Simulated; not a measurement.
# C3H6F2Si: trial inputs and their diagnosis

3 inputs were typed for C3H6F2Si. Each is run as it stands; the log then has to tell whether the result can be used.

Computed with an electronic-structure code, Gaussian basis. Level: the settings change from run to run.

### 1 The molecule

The geometry comes from an earlier relaxation with PBE0-D4 in a triple-zeta def2 set; it is a stationary point, not always the lowest conformer.

12 atoms, charge 0, spin multiplicity 1.

Atoms are counted from 1 here; the program's logs count them from 0.

Bond lengths: C1–C2 1.327 Å, C1–H7 1.086 Å, C1–H8 1.083 Å, C2–C3 1.493 Å, C2–H9 1.088 Å, C3–Si4 1.856 Å, C3–H10 1.095 Å, C3–H11 1.096 Å, Si4–F5 1.590 Å, Si4–F6 1.590 Å, Si4–H12 1.476 Å. Angles: C2–C1–H7 121.7°, C2–C1–H8 121.3°, H7–C1–H8 117.1°, C1–C2–C3 125.1°, C1–C2–H9 118.9°, C3–C2–H9 115.9°, C2–C3–Si4 110.7°, C2–C3–H10 111.1°, C2–C3–H11 111.5°, Si4–C3–H10 107.8°, Si4–C3–H11 108.0°, H10–C3–H11 107.5°, C3–Si4–F5 109.4°, C3–Si4–F6 109.9°, C3–Si4–H12 114.0°, F5–Si4–F6 106.9°, F5–Si4–H12 108.1°, F6–Si4–H12 108.2°.

### 2 Input 1

The input, in.yaml:

```yaml
crystal:
  periodic: [false, false, false]
  atoms:
    - {symbol: C, position_ang: [2.136451, 0.474433, -0.408034]}
    - {symbol: C, position_ang: [1.078008, -0.321172, 0.016054]}
    - {symbol: C, position_ang: [-0.343512, -0.181565, 0.779334]}
    - {symbol: Si, position_ang: [-1.806367, -0.081232, -0.340968]}
    - {symbol: F, position_ang: [-1.727537, -1.281393, -1.167922]}
    - {symbol: F, position_ang: [-2.892106, 0.069132, 0.671732]}
    - {symbol: H, position_ang: [1.965724, 1.569010, 0.478032]}
    - {symbol: H, position_ang: [2.966351, 0.428876, -0.888451]}
    - {symbol: H, position_ang: [1.311652, -1.175939, -0.499576]}
    - {symbol: H, position_ang: [-0.126348, 0.583955, 1.476805]}
    - {symbol: H, position_ang: [-0.358506, -1.154808, 1.383459]}
    - {symbol: H, position_ang: [-1.571816, 1.144053, -1.233917]}
basis:
  gaussian: {orbitals: aug-cc-pVDZ}
magnetization: {spin_polarized: true, initial_magnetization: 2}
hamiltonian: {xc: {name: B97}}
relax: {f_tol: 0.001, max_steps: 3}
output: {forces: true}
```

Started as:

```bash
> dft run in.yaml --threads 4 --pin off --events-out ev --progress --plain --max-ram 10444MiB
```

The log of the run:

```text
Functional definition: B97
  name "B97"
  cite "Becke, J. Chem. Phys. 107, 8554 (1997) doi:10.1063/1.475007"
  parameter cx = 0.1943
  parameter cx0 = 0.8094
  parameter cx1 = 0.5073
  parameter cx2 = 0.7481
  parameter css0 = 0.1737
  parameter css1 = 2.3487
  parameter css2 = -2.4868
  parameter cos0 = 0.9454
  parameter cos1 = 0.7471
  parameter cos2 = -4.5961
  exchange = spin_sum(e_x_unif_s*poly(b97_u_x, cx0, cx1, cx2)) + cx*exact_x
  correlation = spin_sum(e_c_pw_same_spin*poly(b97_u_same, css0, css1, css2))
      + integral(e_c_pw_opposite_spin*poly(b97_u_opposite, cos0, cos1, cos2))
2034 factors; integrals over basis functions are off by at most 3.3e-4 eV
mean field evaluation 1: about -16495.1798 eV, gradient 5.5e1 eV
mean field evaluation 2: about -16401.2839 eV, gradient 1.1e2 eV
mean field evaluation 4: about -16511.0668 eV, gradient 1.3e1 eV
mean field evaluation 8: about -16511.9496 eV, gradient 2.8e-1 eV
mean field evaluation 16: about -16511.9534 eV, gradient 1.9e-3 eV
mean field -16511.95339000 eV, -606.8030948784 hartree, gradient 3.0e-5 eV, S^2 2.007954; 0 other end points of the search recorded, 0 dependent functions left out
the calculation of the forces begins
reference -16511.95346802 eV, -606.8030977458 hartree; 29, 27 occupied and 167, 169 virtual orbitals, 2034 factors
relax step   1: F+E_penalty+E_count = -16511.95339000 eV  Δ(F+E_penalty+E_count) = +0.000e0 eV  max|allowed force component| = 9.712e0 eV/Å  Δτ_max = 0.0000 Å  (36 SCF iters, accepted)
these checks for a lower state are left out or cut short: starts, cluster_reference, orbital_swaps, neighbouring_geometries, increment
2034 factors; integrals over basis functions are off by at most 3.1e-4 eV
mean field -16515.64224641 eV, -606.9386578513 hartree, gradient 1.4e-5 eV, S^2 2.007129; 0 other end points of the search recorded, 0 dependent functions left out
the calculation of the forces begins
reference -16515.64232598 eV, -606.9386607753 hartree; 29, 27 occupied and 167, 169 virtual orbitals, 2034 factors
relax step   2: F+E_penalty+E_count = -16515.64224641 eV  Δ(F+E_penalty+E_count) = -3.689e0 eV  max|allowed force component| = 4.605e0 eV/Å  Δτ_max = 0.1960 Å  (35 SCF iters, accepted)
these checks for a lower state are left out or cut short: starts, cluster_reference, orbital_swaps, neighbouring_geometries, increment
2034 factors; integrals over basis functions are off by at most 3.4e-4 eV
mean field evaluation 32: about -16516.5586 eV, gradient 1.0e0 eV
mean field -16516.57444310 eV, -606.9729154477 hartree, gradient 6.8e-5 eV, S^2 2.006817; 0 other end points of the search recorded, 0 dependent functions left out
the calculation of the forces begins
reference -16516.57452398 eV, -606.9729184198 hartree; 29, 27 occupied and 167, 169 virtual orbitals, 2034 factors
relax step   3: F+E_penalty+E_count = -16516.57444310 eV  Δ(F+E_penalty+E_count) = -9.322e-1 eV  max|allowed force component| = 2.876e0 eV/Å  Δτ_max = 0.1949 Å  (32 SCF iters, accepted)
Error: geometry relaxation did not converge after 3 steps: max|allowed force component| = 2.88e0 eV/Å (threshold 1.0e-3). Raise `relax.max_steps` over both its present limit and 3, loosen `relax.f_tol`, or start from a geometry closer to equilibrium. Where this run's directory can be resumed (`checkpoint.write`), a resume goes on for up to `relax.max_steps` more
```

It took 79 s on 4 threads of Arm Neoverse N1, shared host; peak memory 1 GiB.

Diagnosis: It stopped unconverged. The relaxation is allowed too few steps for its threshold. The start was also shaken off the relaxed geometry, so there is far to go. It also asks for charge 0 and multiplicity 3, another species or state than the molecule above. To mend it, raise relax.max_steps, and set charge and spin to those of the species named.

### 3 Input 2

The input, in.yaml:

```yaml
crystal:
  periodic: [false, false, false]
  atoms:
    - {symbol: C, position_ang: [4.525021, 1.303639, -0.454807]}
    - {symbol: C, position_ang: [2.426891, -0.894980, -0.059451]}
    - {symbol: C, position_ang: [-0.466694, -0.564248, 1.788192]}
    - {symbol: Si, position_ang: [-3.858574, -0.054028, -0.782695]}
    - {symbol: F, position_ang: [-4.129081, -2.942217, -3.036759]}
    - {symbol: F, position_ang: [-6.940503, 0.031031, 1.215510]}
    - {symbol: H, position_ang: [4.307603, 3.544569, 0.650004]}
    - {symbol: H, position_ang: [6.542440, 0.931692, -1.887416]}
    - {symbol: H, position_ang: [2.743376, -3.100669, -1.219637]}
    - {symbol: H, position_ang: [-0.347376, 1.446425, 3.318627]}
    - {symbol: H, position_ang: [-0.880809, -2.599178, 3.235153]}
    - {symbol: H, position_ang: [-3.744655, 2.770449, -2.687950]}
basis:
  gaussian: {orbitals: "6-31G*", nuclear_model: gaussian}
hamiltonian: {xc: {name: HSE06}}
accuracy: high
```

The command is unchanged.

The log of the run:

```text
Functional definition: HSE06
  name "HSE06"
  cite "Heyd, Scuseria & Ernzerhof, J. Chem. Phys. 118, 8207 (2003) doi:10.1063/1.1564060"
  cite "Krukau, Vydrov, Izmaylov & Scuseria, J. Chem. Phys. 125, 224106 (2006) doi:10.1063/1.2404663"
  cite "Heyd & Scuseria, J. Chem. Phys. 120, 7274 (2004) doi:10.1063/1.1668634"
  cite "Ernzerhof & Perdew, J. Chem. Phys. 109, 3313 (1998) doi:10.1063/1.476928"
  cite "Perdew, Burke & Ernzerhof, Phys. Rev. Lett. 77, 3865 (1996) doi:10.1103/PhysRevLett.77.3865"
  parent pbe
  parameter a = 0.25
  parameter omega = 0.11/bohr
  # The whole range is PBE's own exchange, as in plane waves. The composition of these papers is wPBEh.
  exchange = pbe_x - a*pbe_x_sr(omega) + a*exact_x_sr(omega)
  correlation = pbe_c
1927 factors; integrals over basis functions are off by at most 8.7e-8 eV
196 factors; integrals over basis functions are off by at most 1.1e-9 eV
mean field evaluation 1: about -16418.1143 eV, gradient 8.9e1 eV
mean field evaluation 2: about -15406.3757 eV, gradient 3.4e2 eV
mean field evaluation 4: about -16024.9446 eV, gradient 2.6e2 eV
mean field evaluation 8: about -16451.3853 eV, gradient 4.5e0 eV
mean field evaluation 16: about -16451.5509 eV, gradient 6.7e-4 eV
mean field evaluation 32: about -16341.4820 eV, gradient 1.7e2 eV
mean field evaluation 64: about -16451.5260 eV, gradient 1.1e0 eV
mean field evaluation 96: about -16451.5411 eV, gradient 2.0e-1 eV
mean field evaluation 128: about -16426.4915 eV, gradient 4.4e1 eV
mean field evaluation 160: about -16451.4319 eV, gradient 9.6e-1 eV
mean field evaluation 192: about -16451.3192 eV, gradient 2.6e0 eV
mean field -16451.55089773 eV, -604.5833442299 hartree, gradient 6.2e-8 eV, S^2 0.000000; 10 other end points of the search recorded, 0 dependent functions left out
reference -16451.55090401 eV, -604.5833444606 hartree; 28, 28 occupied and 78, 78 virtual orbitals, 1927 factors
Total energy: -16451.55090401 eV, -604.5833444606 hartree
```

Wall time 21 s (4 threads of Arm Neoverse N1, shared host); peak memory 0.48 GiB.

**Diagnosis.** The run converged, but a converged run isn't a right one. The geometry is stretched to more than twice its size. The shortest distance is 2.50 Å (C1–H8), against 1.08 Å in the relaxed molecule. Its coordinates are also moved off the relaxed structure. Its energy is no property of the relaxed molecule. To mend it, use the relaxed coordinates.

### 4 Input 3

The input, in.yaml:

```yaml
crystal:
  periodic: [false, false, false]
  atoms:
    - {symbol: C, position_ang: [1.371218, 0.395042, -0.137820]}
    - {symbol: C, position_ang: [0.630361, -0.232462, -0.015442]}
    - {symbol: C, position_ang: [-0.141423, -0.146558, 0.464466]}
    - {symbol: Si, position_ang: [-1.002227, -0.016372, -0.237180]}
    - {symbol: F, position_ang: [-1.072489, -0.891581, -0.920230]}
    - {symbol: F, position_ang: [-2.103183, 0.009403, 0.368336]}
    - {symbol: H, position_ang: [1.118858, 0.920667, 0.168832]}
    - {symbol: H, position_ang: [1.982557, 0.241998, -0.490238]}
    - {symbol: H, position_ang: [0.831326, -0.939597, -0.316789]}
    - {symbol: H, position_ang: [-0.090227, 0.375695, 1.005644]}
    - {symbol: H, position_ang: [-0.228781, -0.787630, 0.840299]}
    - {symbol: H, position_ang: [-1.134744, 0.719597, -0.698169]}
basis:
  gaussian: {orbitals: "6-31G*"}
hamiltonian: {xc: {name: BHLYP}, dispersion: d4}
accuracy: high
output: {forces: true}
```

The command is unchanged.

The log of the run:

```text
Functional definition: BHLYP
  name "BHLYP"
  cite "Becke, J. Chem. Phys. 98, 1372 (1993) doi:10.1063/1.464304"
  cite "Becke, Phys. Rev. A 38, 3098 (1988) doi:10.1103/PhysRevA.38.3098"
  cite "Lee, Yang & Parr, Phys. Rev. B 37, 785 (1988) doi:10.1103/PhysRevB.37.785"
  parameter a = 0.5
  exchange = (1 - a)*b88_x + a*exact_x
  correlation = lyp_c
2379 factors; integrals over basis functions are off by at most 3.7e-9 eV
mean field evaluation 1: about -16397.2164 eV, gradient 1.1e2 eV
mean field evaluation 2: about -16403.8749 eV, gradient 8.5e1 eV
mean field evaluation 4: about -16416.1686 eV, gradient 2.7e0 eV
mean field evaluation 8: about -16416.9589 eV, gradient 4.9e-1 eV
mean field evaluation 16: about -16416.9594 eV, gradient 2.0e-4 eV
mean field -16416.95940118 eV, -603.3121301785 hartree, gradient 3.0e-8 eV, S^2 0.000000; 0 other end points of the search recorded, 0 dependent functions left out
the calculation of the forces begins
reference -16416.95942650 eV, -603.3121311091 hartree; 28, 28 occupied and 78, 78 virtual orbitals, 2379 factors
Total energy: -16417.28733611 eV, -603.3241815651 hartree
Atom 0 at     1.371218     0.395042    -0.137820 Å, force    35.350024     2.913611   -17.247743 eV/Å
Atom 1 at     0.630361    -0.232462    -0.015442 Å, force    36.577913   -31.565547   -33.572889 eV/Å
Atom 2 at    -0.141423    -0.146558     0.464466 Å, force    -8.165686     2.434446    74.326106 eV/Å
Atom 3 at    -1.002227    -0.016372    -0.237180 Å, force   -34.504920    31.164608     3.322073 eV/Å
Atom 4 at    -1.072489    -0.891581    -0.920230 Å, force    -6.299678   -67.928747   -55.257309 eV/Å
Atom 5 at    -2.103183     0.009403     0.368336 Å, force   -34.689320     1.049850    19.421793 eV/Å
Atom 6 at     1.118858     0.920667     0.168832 Å, force   -17.408863    52.085008    27.070678 eV/Å
Atom 7 at     1.982557     0.241998    -0.490238 Å, force    34.770030    -7.120734   -19.419003 eV/Å
Atom 8 at     0.831326    -0.939597    -0.316789 Å, force     5.661842   -23.184267   -10.211682 eV/Å
Atom 9 at    -0.090227     0.375695     1.005644 Å, force     0.526665    22.496616    22.713891 eV/Å
Atom 10 at    -0.228781    -0.787630     0.840299 Å, force    -6.519930   -27.466523    16.873499 eV/Å
Atom 11 at    -1.134744     0.719597    -0.698169 Å, force    -5.298077    45.121679   -28.019415 eV/Å
Dipole moment:     0.097329    -0.281060     0.285181 e Å
```

It took 9.5 s on 4 threads of Arm Neoverse N1, shared host; peak memory 0.48 GiB.

**Diagnosis.** The run converged, but a converged run isn't a right one. The geometry is squeezed well below its size. The shortest distance is 0.66 Å (C1–H7), against 1.08 Å in the relaxed molecule. Its energy is no property of the relaxed molecule. Cure: use the relaxed coordinates.

### 5 How the tries ended

```
input            level          ended                                                      cause   time
    1  B97/aug-cc-pVDZ  not converged  the relaxation is allowed too few steps for its threshold   79 s
    2     HSE06/6-31G*      converged      the geometry is stretched to more than twice its size   21 s
    3     BHLYP/6-31G*      converged               the geometry is squeezed well below its size  9.5 s
```

**Reading.** 1 not converged, 2 converged. The dangerous case is the input that converges on a wrong geometry, charge, spin, basis or grid: often only a look at the input shows it.
